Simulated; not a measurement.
# C4H5F3O: single points with varied inputs

Aim: run C4H5F3O under a spread of inputs, and see what each costs and gives.

Program: an electronic-structure code, Gaussian basis. Level of theory: the settings change from run to run. These are calculated values, not measurements.

## (1) The relaxed structure

An earlier PBE0-D4 in a triple-zeta def2 set relaxation fixed the geometry.

13 atoms, charge 0, spin multiplicity 1.

Atoms are counted from 1 here; the program's logs count them from 0.

Bond lengths: F1–C2 1.370 Å, C2–C3 1.519 Å, C2–O8 1.397 Å, C2–H9 1.092 Å, C3–C4 1.513 Å, C3–H10 1.091 Å, C3–H11 1.088 Å, C4–F5 1.378 Å, C4–C6 1.522 Å, C4–H12 1.090 Å, C6–F7 1.378 Å, C6–O8 1.382 Å, C6–H13 1.091 Å. Angles: F1–C2–C3 110.7°, F1–C2–O8 108.4°, F1–C2–H9 106.7°, C3–C2–O8 106.5°, C3–C2–H9 115.4°, O8–C2–H9 109.0°, C2–C3–C4 102.7°, C2–C3–H10 109.9°, C2–C3–H11 112.2°, C4–C3–H10 109.6°, C4–C3–H11 112.9°, H10–C3–H11 109.4°, C3–C4–F5 110.9°, C3–C4–C6 101.5°, C3–C4–H12 114.8°, F5–C4–C6 108.9°, F5–C4–H12 108.5°, C6–C4–H12 111.9° and more.

## (2) r2SCAN/aug-cc-pVTZ

This run has coordinates scaled by 0.92, rVV10 dispersion.

Input file in.yaml:

```yaml
crystal:
  periodic: [false, false, false]
  atoms:
    - {symbol: F, position_ang: [-1.481175, -1.405695, 0.482407]}
    - {symbol: C, position_ang: [-0.421123, -0.813761, 0.821627]}
    - {symbol: C, position_ang: [0.504994, -0.820700, -0.224316]}
    - {symbol: C, position_ang: [0.240913, 0.381098, -0.875586]}
    - {symbol: F, position_ang: [-0.718151, 0.251043, -1.694182]}
    - {symbol: C, position_ang: [-0.176231, 1.190549, 0.188155]}
    - {symbol: F, position_ang: [0.846977, 1.743615, 0.691728]}
    - {symbol: O, position_ang: [-0.701181, 0.419596, 1.052363]}
    - {symbol: H, position_ang: [-0.110250, -1.244078, 1.674215]}
    - {symbol: H, position_ang: [1.438358, -0.805585, 0.145681]}
    - {symbol: H, position_ang: [0.396801, -1.618514, -0.819632]}
    - {symbol: H, position_ang: [1.023509, 0.777248, -1.362480]}
    - {symbol: H, position_ang: [-0.824672, 1.913078, -0.066180]}
basis:
  gaussian: {orbitals: aug-cc-pVTZ}
hamiltonian: {xc: {name: r2SCAN}, dispersion: rvv10}
output: {forces: true}
```

Command:

```
dft run in.yaml --threads 4 --pin off --events-out ev --progress --plain --max-ram 11315MiB
```

The program printed:

```text
Functional definition: r2SCAN+rVV10
  name "r2SCAN+rVV10"
  cite "Furness, Kaplan, Ning, Perdew & Sun, J. Phys. Chem. Lett. 11, 8208 (2020) doi:10.1021/acs.jpclett.0c02405"
  cite "Furness, Kaplan, Ning, Perdew & Sun, J. Phys. Chem. Lett. 11, 9248 (2020) doi:10.1021/acs.jpclett.0c03077"
  cite "Vydrov & Van Voorhis, J. Chem. Phys. 133, 244103 (2010) doi:10.1063/1.3521275"
  cite "Sabatini, Gorni & de Gironcoli, Phys. Rev. B 87, 041108(R) (2013) doi:10.1103/PhysRevB.87.041108"
  cite "Ning et al., Phys. Rev. B 106, 075422 (2022) doi:10.1103/PhysRevB.106.075422"
  parent "r2scan"
  parameter k0 = 0.174
  parameter k1 = 0.065
  parameter a1 = 4.9479
  exchange = r2scan_x(k0 = k0, k1 = k1, a1 = a1)
  correlation = r2scan_c + rvv10(11.95, 0.0093)
1945 factors; their error is unknown
mean field evaluation 1: about -14407.3464 eV, gradient 8.1e1 eV
mean field evaluation 2: about -14398.6847 eV, gradient 1.0e2 eV
mean field evaluation 4: about -14419.7846 eV, gradient 7.4e0 eV
mean field evaluation 8: about -14419.8743 eV, gradient 3.1e-1 eV
mean field evaluation 16: about -14419.8103 eV, gradient 7.6e-3 eV
mean field -14419.81029710 eV, -529.9182543198 hartree, gradient 2.9e-5 eV, S^2 0.000000; 0 other end points of the search recorded, 0 dependent functions left out
the calculation of the forces begins
reference -14419.81031529 eV, -529.9182549883 hartree; 32, 32 occupied and 451, 451 virtual orbitals, 1945 factors
Total energy: -14419.81031529 eV, -529.9182549883 hartree
Atom 0 at    -1.481175    -1.405695     0.482407 Å, force    -6.134444    -3.722043    -1.841042 eV/Å
Atom 1 at    -0.421123    -0.813761     0.821627 Å, force     1.566557    -1.705467     1.562435 eV/Å
Atom 2 at     0.504994    -0.820700    -0.224316 Å, force     1.983337    -1.508233    -0.323606 eV/Å
Atom 3 at     0.240913     0.381098    -0.875586 Å, force     1.865813     0.586846    -0.937042 eV/Å
Atom 4 at    -0.718151     0.251043    -1.694182 Å, force    -5.340500    -0.784817    -4.784917 eV/Å
Atom 5 at    -0.176231     1.190549     0.188155 Å, force    -0.843088     2.146212    -1.493289 eV/Å
Atom 6 at     0.846977     1.743615     0.691728 Å, force     5.713713     3.418948     2.825423 eV/Å
Atom 7 at    -0.701181     0.419596     1.052363 Å, force    -4.186308     2.050898     5.609648 eV/Å
Atom 8 at    -0.110250    -1.244078     1.674215 Å, force     1.488657    -1.810388     3.417427 eV/Å
Atom 9 at     1.438358    -0.805585     0.145681 Å, force     3.546821    -0.101766     1.301840 eV/Å
Atom 10 at     0.396801    -1.618514    -0.819632 Å, force    -0.216838    -3.049464    -2.240729 eV/Å
Atom 11 at     1.023509     0.777248    -1.362480 Å, force     3.209192     1.596542    -1.798384 eV/Å
Atom 12 at    -0.824672     1.913078    -0.066180 Å, force    -2.652914     2.882730    -1.297765 eV/Å
Dipole moment:     0.385934    -0.103876    -0.080342 e Å
```

It took 41 s on 4 threads of Arm Neoverse N1, shared host; peak memory 1.3 GiB.

Largest force 7.408 eV/Å, dipole 1.96 D.

## (3) B3LYP/aug-cc-pVTZ

Options: charge +1, multiplicity 2, a grid of angular degree 23, D3(BJ) dispersion.

Input file in.yaml:

```yaml
crystal:
  periodic: [false, false, false]
  atoms:
    - {symbol: F, position_ang: [-1.609973, -1.527929, 0.524355]}
    - {symbol: C, position_ang: [-0.457743, -0.884523, 0.893073]}
    - {symbol: C, position_ang: [0.548906, -0.892065, -0.243821]}
    - {symbol: C, position_ang: [0.261862, 0.414237, -0.951724]}
    - {symbol: F, position_ang: [-0.780599, 0.272873, -1.841502]}
    - {symbol: C, position_ang: [-0.191556, 1.294075, 0.204516]}
    - {symbol: F, position_ang: [0.920628, 1.895233, 0.751878]}
    - {symbol: O, position_ang: [-0.762153, 0.456082, 1.143873]}
    - {symbol: H, position_ang: [-0.119837, -1.352258, 1.819799]}
    - {symbol: H, position_ang: [1.563433, -0.875636, 0.158349]}
    - {symbol: H, position_ang: [0.431305, -1.759255, -0.890904]}
    - {symbol: H, position_ang: [1.112510, 0.844835, -1.480957]}
    - {symbol: H, position_ang: [-0.896383, 2.079432, -0.071934]}
basis:
  gaussian: {orbitals: aug-cc-pVTZ, final_grid: {core_spheres: 8, valence_spheres: 7, degree: 23}}
total_charge: 1
magnetization: {spin_polarized: true, initial_magnetization: 1}
hamiltonian: {xc: {name: B3LYP}, dispersion: d3bj}
```

Launched as before.

The program printed:

```text
Functional definition: B3LYP
  name "B3LYP"
  cite "Stephens, Devlin, Chabalowski & Frisch, J. Phys. Chem. 98, 11623 (1994) doi:10.1021/j100096a001"
  cite "Becke, Phys. Rev. A 38, 3098 (1988) doi:10.1103/PhysRevA.38.3098"
  cite "Lee, Yang & Parr, Phys. Rev. B 37, 785 (1988) doi:10.1103/PhysRevB.37.785"
  cite "Vosko, Wilk & Nusair, Can. J. Phys. 58, 1200 (1980) doi:10.1139/p80-159"
  parameter a0 = 0.2
  parameter ax = 0.72
  parameter ac = 0.81
  exchange = (1 - a0 - ax)*slater_x + ax*b88_x + a0*exact_x
  correlation = (1 - ac)*vwn_rpa_c + ac*lyp_c
1945 factors; their error is unknown
mean field evaluation 1: about -14409.7090 eV, gradient 5.6e1 eV
mean field evaluation 2: about -14400.5353 eV, gradient 7.3e1 eV
mean field evaluation 4: about -14420.9487 eV, gradient 7.1e0 eV
mean field evaluation 8: about -14421.1395 eV, gradient 6.5e-1 eV
mean field evaluation 16: about -14421.1513 eV, gradient 2.5e-1 eV
mean field evaluation 32: about -14421.2206 eV, gradient 2.2e-4 eV
mean field evaluation 64: about -14421.1393 eV, gradient 1.9e0 eV
mean field -14421.22059157 eV, -529.9700816859 hartree, gradient 4.9e-6 eV, S^2 0.753704; 7 other end points of the search recorded, 0 dependent functions left out
reference -14421.22091095 eV, -529.9700934229 hartree; 32, 31 occupied and 451, 452 virtual orbitals, 1945 factors
Total energy: -14421.68456207 eV, -529.9871322870 hartree
```

Wall time 5.8 min (4 threads of Arm Neoverse N1, shared host); peak memory 4.6 GiB.

⟨S²⟩ 0.754.

## (4) PBE/6-31G*

Options: charge +1, multiplicity 2, restricted open-shell orbitals, high accuracy.

Changes to in.yaml since step 3:

```diff
@@ -17,5 +17,6 @@
 basis:
-  gaussian: {orbitals: aug-cc-pVTZ, final_grid: {core_spheres: 8, valence_spheres: 7, degree: 23}}
+  gaussian: {orbitals: "6-31G*"}
 total_charge: 1
-magnetization: {spin_polarized: true, initial_magnetization: 1}
-hamiltonian: {xc: {name: B3LYP}, dispersion: d3bj}
+magnetization: {spin_polarized: false, initial_magnetization: 1}
+hamiltonian: {xc: {name: PBE}}
+accuracy: high
```

The command is unchanged.

The program printed:

```text
Functional definition: PBE
  name "PBE"
  cite "Perdew, Burke & Ernzerhof, Phys. Rev. Lett. 77, 3865 (1996) doi:10.1103/PhysRevLett.77.3865"
  parent pbe
  parameter kappa = 0.804
  parameter beta = 0.06672455060314922
  exchange = pbe_x(kappa = kappa, mu = beta*pi^2/3)
  correlation = pbe_c(beta = beta)
3057 factors; integrals over basis functions are off by at most 3.4e-9 eV
mean field evaluation 1: about -14391.8833 eV, gradient 6.8e1 eV
mean field evaluation 2: about -14391.8656 eV, gradient 6.8e1 eV
mean field evaluation 4: about -14393.8848 eV, gradient 5.8e1 eV
mean field evaluation 8: about -14400.1245 eV, gradient 1.5e1 eV
mean field evaluation 16: about -14400.7157 eV, gradient 6.8e0 eV
mean field evaluation 32: about -14400.0732 eV, gradient 1.2e1 eV
mean field evaluation 64: about -14399.8678 eV, gradient 7.5e0 eV
mean field evaluation 96: about -14400.7900 eV, gradient 9.4e-1 eV
mean field -14400.91773595 eV, -529.2239655036 hartree, gradient 3.6e-8 eV, S^2 0.750000; 16 other end points of the search recorded, 0 dependent functions left out
reference -14400.91773805 eV, -529.2239655809 hartree; 32, 31 occupied and 98, 99 virtual orbitals, 3057 factors
Total energy: -14400.91773805 eV, -529.2239655809 hartree
```

Wall time 38 s (4 threads of Arm Neoverse N1, shared host); peak memory 0.63 GiB.

## (5) B3LYP5/ANO-RCC-VTZP

Set apart from the defaults: multiplicity 3, atoms shaken by 0.08 Å, a grid of angular degree 47, finite nuclei, the search for lower states set to light.

Input file in.yaml:

```yaml
crystal:
  periodic: [false, false, false]
  atoms:
    - {symbol: F, position_ang: [-1.576279, -1.687767, 0.454860]}
    - {symbol: C, position_ang: [-0.510037, -1.049889, 1.066096]}
    - {symbol: C, position_ang: [0.593339, -0.924055, -0.232438]}
    - {symbol: C, position_ang: [0.314706, 0.507007, -0.966402]}
    - {symbol: F, position_ang: [-0.700902, 0.260652, -1.819821]}
    - {symbol: C, position_ang: [-0.186019, 1.259298, 0.237635]}
    - {symbol: F, position_ang: [0.991176, 2.080983, 0.646685]}
    - {symbol: O, position_ang: [-0.724367, 0.485293, 1.063733]}
    - {symbol: H, position_ang: [-0.160440, -1.292323, 1.759974]}
    - {symbol: H, position_ang: [1.491561, -0.801004, 0.126863]}
    - {symbol: H, position_ang: [0.414689, -1.831524, -0.842988]}
    - {symbol: H, position_ang: [1.201275, 0.967167, -1.434929]}
    - {symbol: H, position_ang: [-0.854238, 2.023913, -0.103717]}
basis:
  gaussian: {orbitals: ANO-RCC-VTZP, final_grid: {core_spheres: 20, valence_spheres: 16, degree: 47}, nuclear_model: gaussian}
magnetization: {spin_polarized: true, initial_magnetization: 2}
hamiltonian: {xc: {name: B3LYP5}}
scf: {lower_state_search: light}
output: {forces: true}
```

Launched as before.

The program printed:

```text
Functional definition: B3LYP5
  name "B3LYP5"
  cite "Stephens, Devlin, Chabalowski & Frisch, J. Phys. Chem. 98, 11623 (1994) doi:10.1021/j100096a001"
  cite "Becke, Phys. Rev. A 38, 3098 (1988) doi:10.1103/PhysRevA.38.3098"
  cite "Lee, Yang & Parr, Phys. Rev. B 37, 785 (1988) doi:10.1103/PhysRevB.37.785"
  cite "Vosko, Wilk & Nusair, Can. J. Phys. 58, 1200 (1980) doi:10.1139/p80-159"
  parameter a0 = 0.2
  parameter ax = 0.72
  parameter ac = 0.81
  exchange = (1 - a0 - ax)*slater_x + ax*b88_x + a0*exact_x
  correlation = (1 - ac)*vwn5_c + ac*lyp_c
1990 factors; their error is unknown
mean field evaluation 1: about -14417.8390 eV, gradient 4.4e1 eV
mean field evaluation 2: about -14396.7036 eV, gradient 7.8e1 eV
mean field evaluation 4: about -14425.6192 eV, gradient 1.2e1 eV
mean field evaluation 8: about -14426.1505 eV, gradient 1.1e0 eV
mean field evaluation 16: about -14426.1736 eV, gradient 4.0e-2 eV
mean field evaluation 32: about -14425.4809 eV, gradient 5.2e0 eV
mean field -14426.17364549 eV, -530.1521030601 hartree, gradient 1.9e-5 eV, S^2 2.007218; 7 other end points of the search recorded, 0 dependent functions left out
the calculation of the forces begins
reference -14426.17400520 eV, -530.1521162791 hartree; 33, 31 occupied and 277, 279 virtual orbitals, 1990 factors
Total energy: -14426.17400520 eV, -530.1521162791 hartree
Relativity: scalar
Atom 0 at    -1.576279    -1.687767     0.454860 Å, force     1.003307    -0.607334     0.690896 eV/Å
Atom 1 at    -0.510037    -1.049889     1.066096 Å, force   -10.170675     1.586752   -17.859716 eV/Å
Atom 2 at     0.593339    -0.924055    -0.232438 Å, force    -3.848695     1.641024    -3.702753 eV/Å
Atom 3 at     0.314706     0.507007    -0.966402 Å, force     1.137254    -3.397338     0.525988 eV/Å
Atom 4 at    -0.700902     0.260652    -1.819821 Å, force    -0.687821     0.678712    -1.089367 eV/Å
Atom 5 at    -0.186019     1.259298     0.237635 Å, force     0.979967     4.397738    -1.829911 eV/Å
Atom 6 at     0.991176     2.080983     0.646685 Å, force    -0.568627    -0.899482     0.288243 eV/Å
Atom 7 at    -0.724367     0.485293     1.063733 Å, force     0.144611     3.040146     2.022395 eV/Å
Atom 8 at    -0.160440    -1.292323     1.759974 Å, force     8.522992    -7.586121    18.338987 eV/Å
Atom 9 at     1.491561    -0.801004     0.126863 Å, force     4.763869    -0.178648     2.492356 eV/Å
Atom 10 at     0.414689    -1.831524    -0.842988 Å, force     0.075525     0.678184     0.476169 eV/Å
Atom 11 at     1.201275     0.967167    -1.434929 Å, force    -0.619055    -0.163269    -0.001383 eV/Å
Atom 12 at    -0.854238     2.023913    -0.103717 Å, force    -0.732650     0.809636    -0.351906 eV/Å
Dipole moment:     0.297647    -0.155954    -0.154906 e Å
```

Run time: 95 s. Hardware: 4 threads of Arm Neoverse N1, shared host; peak memory 1.9 GiB.

Largest force 21.599 eV/Å, dipole 1.78 D, ⟨S²⟩ 2.007.

## (6) HSE06/cc-pVTZ-DK

Set apart from the defaults: charge +1, multiplicity 2, restricted open-shell orbitals, atoms shaken by 0.15 Å, D4 dispersion.

Input file in.yaml:

```yaml
crystal:
  periodic: [false, false, false]
  atoms:
    - {symbol: F, position_ang: [-1.760863, -1.587226, 0.632390]}
    - {symbol: C, position_ang: [-0.578673, -1.096600, 0.779033]}
    - {symbol: C, position_ang: [0.783575, -0.875268, -0.289549]}
    - {symbol: C, position_ang: [0.353820, 0.359007, -0.949502]}
    - {symbol: F, position_ang: [-0.842460, 0.500178, -1.992497]}
    - {symbol: C, position_ang: [-0.225600, 1.323965, 0.259971]}
    - {symbol: F, position_ang: [1.077600, 2.291786, 0.526955]}
    - {symbol: O, position_ang: [-0.816354, 0.318352, 1.052847]}
    - {symbol: H, position_ang: [-0.299404, -1.308774, 1.738800]}
    - {symbol: H, position_ang: [1.707512, -0.882975, 0.431420]}
    - {symbol: H, position_ang: [0.193967, -1.616562, -0.540748]}
    - {symbol: H, position_ang: [1.182858, 0.590744, -1.392983]}
    - {symbol: H, position_ang: [-0.993724, 2.279940, -0.263741]}
basis:
  gaussian: {orbitals: cc-pVTZ-DK}
total_charge: 1
magnetization: {spin_polarized: false, initial_magnetization: 1}
hamiltonian: {xc: {name: HSE06}, dispersion: d4}
```

Launched as before.

The program printed:

```text
Functional definition: HSE06
  name "HSE06"
  cite "Heyd, Scuseria & Ernzerhof, J. Chem. Phys. 118, 8207 (2003) doi:10.1063/1.1564060"
  cite "Krukau, Vydrov, Izmaylov & Scuseria, J. Chem. Phys. 125, 224106 (2006) doi:10.1063/1.2404663"
  cite "Heyd & Scuseria, J. Chem. Phys. 120, 7274 (2004) doi:10.1063/1.1668634"
  cite "Ernzerhof & Perdew, J. Chem. Phys. 109, 3313 (1998) doi:10.1063/1.476928"
  cite "Perdew, Burke & Ernzerhof, Phys. Rev. Lett. 77, 3865 (1996) doi:10.1103/PhysRevLett.77.3865"
  parent pbe
  parameter a = 0.25
  parameter omega = 0.11/bohr
  # The whole range is PBE's own exchange, as in plane waves. The composition of these papers is wPBEh.
  exchange = pbe_x - a*pbe_x_sr(omega) + a*exact_x_sr(omega)
  correlation = pbe_c
1601 factors; their error is unknown
116 factors; integrals over basis functions are off by at most 2.5e-7 eV
mean field evaluation 1: about -14400.1990 eV, gradient 7.2e1 eV
mean field evaluation 2: about -14389.1623 eV, gradient 1.1e2 eV
mean field evaluation 4: about -14408.9350 eV, gradient 1.1e1 eV
mean field evaluation 8: about -14409.1113 eV, gradient 5.5e0 eV
mean field evaluation 16: about -14409.1591 eV, gradient 4.7e-2 eV
mean field evaluation 32: about -14409.1591 eV, gradient 6.9e-5 eV
mean field evaluation 64: about -14408.6216 eV, gradient 4.6e0 eV
mean field -14409.15911142 eV, -529.5268304657 hartree, gradient 1.5e-5 eV, S^2 0.750000; 8 other end points of the search recorded, 0 dependent functions left out
reference -14409.15914306 eV, -529.5268316285 hartree; 32, 31 occupied and 278, 279 virtual orbitals, 1601 factors
Total energy: -14409.35071157 eV, -529.5338716414 hartree
Relativity: scalar
```

It took 49 s on 4 threads of Arm Neoverse N1, shared host; peak memory 1.1 GiB.

## (7) CAM-B3LYP/cc-pVTZ

Input file in.yaml:

```yaml
crystal:
  periodic: [false, false, false]
  atoms:
    - {symbol: F, position_ang: [-1.609973, -1.527929, 0.524355]}
    - {symbol: C, position_ang: [-0.457743, -0.884523, 0.893073]}
    - {symbol: C, position_ang: [0.548906, -0.892065, -0.243821]}
    - {symbol: C, position_ang: [0.261862, 0.414237, -0.951724]}
    - {symbol: F, position_ang: [-0.780599, 0.272873, -1.841502]}
    - {symbol: C, position_ang: [-0.191556, 1.294075, 0.204516]}
    - {symbol: F, position_ang: [0.920628, 1.895233, 0.751878]}
    - {symbol: O, position_ang: [-0.762153, 0.456082, 1.143873]}
    - {symbol: H, position_ang: [-0.119837, -1.352258, 1.819799]}
    - {symbol: H, position_ang: [1.563433, -0.875636, 0.158349]}
    - {symbol: H, position_ang: [0.431305, -1.759255, -0.890904]}
    - {symbol: H, position_ang: [1.112510, 0.844835, -1.480957]}
    - {symbol: H, position_ang: [-0.896383, 2.079432, -0.071934]}
basis:
  gaussian: {orbitals: cc-pVTZ}
hamiltonian: {xc: {name: CAM-B3LYP}}
output: {forces: true}
```

The command is unchanged.

The program printed:

```text
Functional definition: CAM-B3LYP
  name "CAM-B3LYP"
  cite "Yanai, Tew & Handy, Chem. Phys. Lett. 393, 51 (2004) doi:10.1016/j.cplett.2004.06.011"
  cite "Iikura, Tsuneda, Yanai & Hirao, J. Chem. Phys. 115, 3540 (2001) doi:10.1063/1.1383587"
  cite "Becke, Phys. Rev. A 38, 3098 (1988) doi:10.1103/PhysRevA.38.3098"
  cite "Lee, Yang & Parr, Phys. Rev. B 37, 785 (1988) doi:10.1103/PhysRevB.37.785"
  cite "Vosko, Wilk & Nusair, Can. J. Phys. 58, 1200 (1980) doi:10.1139/p80-159"
  parameter alpha = 0.19
  parameter beta = 0.46
  parameter omega = 0.33/bohr
  parameter ac = 0.81
  # Exact exchange under (alpha + beta erf(omega r))/r, Becke's under what is left of 1/r.
  exchange = (1 - alpha - beta)*b88_x + beta*b88_x_sr(omega) + alpha*exact_x + beta*exact_x_lr(omega)
  correlation = (1 - ac)*vwn5_c + ac*lyp_c
1561 factors; their error is unknown
369 factors; integrals over basis functions are off by at most 7.7e-6 eV
mean field evaluation 1: about -14423.4012 eV, gradient 5.3e1 eV
mean field evaluation 2: about -14423.9335 eV, gradient 5.3e1 eV
mean field evaluation 4: about -14427.8901 eV, gradient 2.5e0 eV
mean field evaluation 8: about -14427.9018 eV, gradient 3.2e-2 eV
mean field evaluation 16: about -14427.8659 eV, gradient 2.8e-4 eV
mean field -14427.86594163 eV, -530.2142937962 hartree, gradient 4.3e-5 eV, S^2 0.000000; 0 other end points of the search recorded, 0 dependent functions left out
the calculation of the forces begins
reference -14427.86605412 eV, -530.2142979301 hartree; 32, 32 occupied and 278, 278 virtual orbitals, 1561 factors
Total energy: -14427.86605412 eV, -530.2142979301 hartree
Atom 0 at    -1.609973    -1.527929     0.524355 Å, force    -0.065617    -0.034466    -0.040259 eV/Å
Atom 1 at    -0.457743    -0.884523     0.893073 Å, force     0.112338    -0.126771     0.175558 eV/Å
Atom 2 at     0.548906    -0.892065    -0.243821 Å, force     0.087582    -0.097488    -0.035493 eV/Å
Atom 3 at     0.261862     0.414237    -0.951724 Å, force     0.202240     0.093833     0.045399 eV/Å
Atom 4 at    -0.780599     0.272873    -1.841502 Å, force    -0.087624    -0.020728    -0.050199 eV/Å
Atom 5 at    -0.191556     1.294075     0.204516 Å, force    -0.168036     0.156173    -0.160443 eV/Å
Atom 6 at     0.920628     1.895233     0.751878 Å, force     0.082508     0.018824     0.030696 eV/Å
Atom 7 at    -0.762153     0.456082     1.143873 Å, force    -0.013894     0.009541     0.033442 eV/Å
Atom 8 at    -0.119837    -1.352258     1.819799 Å, force    -0.039403     0.047808    -0.106002 eV/Å
Atom 9 at     1.563433    -0.875636     0.158349 Å, force    -0.092604     0.001172    -0.036158 eV/Å
Atom 10 at     0.431305    -1.759255    -0.890904 Å, force    -0.005386     0.080840     0.060305 eV/Å
Atom 11 at     1.112510     0.844835    -1.480957 Å, force    -0.094558    -0.038149     0.060015 eV/Å
Atom 12 at    -0.896383     2.079432    -0.071934 Å, force     0.082454    -0.090588     0.023140 eV/Å
Dipole moment:     0.471749    -0.117695    -0.086703 e Å
```

It took 14 s on 4 threads of Arm Neoverse N1, shared host; peak memory 1.3 GiB.

Largest force 0.280 eV/Å, dipole 2.37 D.

(Continued in part 2 of 2.)
